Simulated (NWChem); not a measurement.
# C2H5Br (bromoethane) at B3LYP/cc-pVDZ

Aim: energy and forces of C2H5Br (bromoethane). 

The calculation is run with NWChem 7.3.0.

1 further run of the same task is left out (set aside as unsound or not needed).

## Step 1: The structure to begin with

The species is C2H5Br (8 atoms), meant as a singlet with charge 0. SMILES: `CCBr`. The coordinates come from a PBE0-D4/def2-TZVP relaxation.

Bond lengths: C1–C2 1.506 Å, C2–Br3 1.950 Å, C1–H4 1.095 Å, C1–H5 1.091 Å, C1–H6 1.091 Å, C2–H7 1.088 Å, C2–H8 1.088 Å. Some angles: C1–C2–Br3 111.6°, C1–C2–H7 112.5°, C1–C2–H8 112.5°, Br3–C2–H7 105.3°, Br3–C2–H8 105.3°, C2–C1–H4 109.4°, C2–C1–H5 111.3°, C2–C1–H6 111.3°, H7–C2–H8 109.2°, H4–C1–H5 108.3°.

## Step 2: Energy and forces at B3LYP/cc-pVDZ

m1.xyz reads:

```xyz
8

C     -0.429100     0.590100    -0.328800
C      0.243000    -0.639200     0.222500
Br     1.994500    -0.223400     0.972400
H     -1.406200     0.316400    -0.739300
H      0.162900     1.040400    -1.126700
H     -0.582800     1.339300     0.449000
H      0.428800    -1.390300    -0.542500
H     -0.318900    -1.090600     1.037600
```

m1.nw reads:

```
start m1
memory total 2200 mb
charge 0

geometry units angstrom noautosym nocenter noautoz
load m1.xyz
end

basis "ao basis" spherical bse
C library cc-pVDZ
Br library cc-pVDZ
H library cc-pVDZ
end

dft
xc b3lyp
mult 1
grid lebedev 50 8
convergence energy 1e-08
maxiter 100
mulliken
noprint "final vectors analysis"
end

task dft gradient
```

Run with:

```bash
$ nwchem m1.nw > m1.out
```

**Question.** What will come out? Wanted: total energy; dipole moment; largest force on an atom.

Answer, from the run:

At B3LYP/cc-pVDZ:

```
                quantity           value
            total energy  -2653.38392 Eh
           dipole moment          2.01 D
largest force on an atom      0.570 eV/Å
```

In words: Mulliken charges run from -0.13 on Br3 to +0.07 on H7; they depend strongly on the basis. The largest force is 0.57 eV/Å: the shape isn't a stationary point for this species at this level. The measured dipole moment is 2.03 D (NIST CCCBDB); the computed value is 0.02 D (1.1 %) too low.

**Sources of the measured values.**

From NIST CCCBDB, for the gas: dipole moment 2.03 D.

Cost: the NWChem run behind this (8 atoms in its input) took 47 s of wall time on one thread of AMD EPYC 9R14 (Zen 4). The host was shared, so the time is rough.
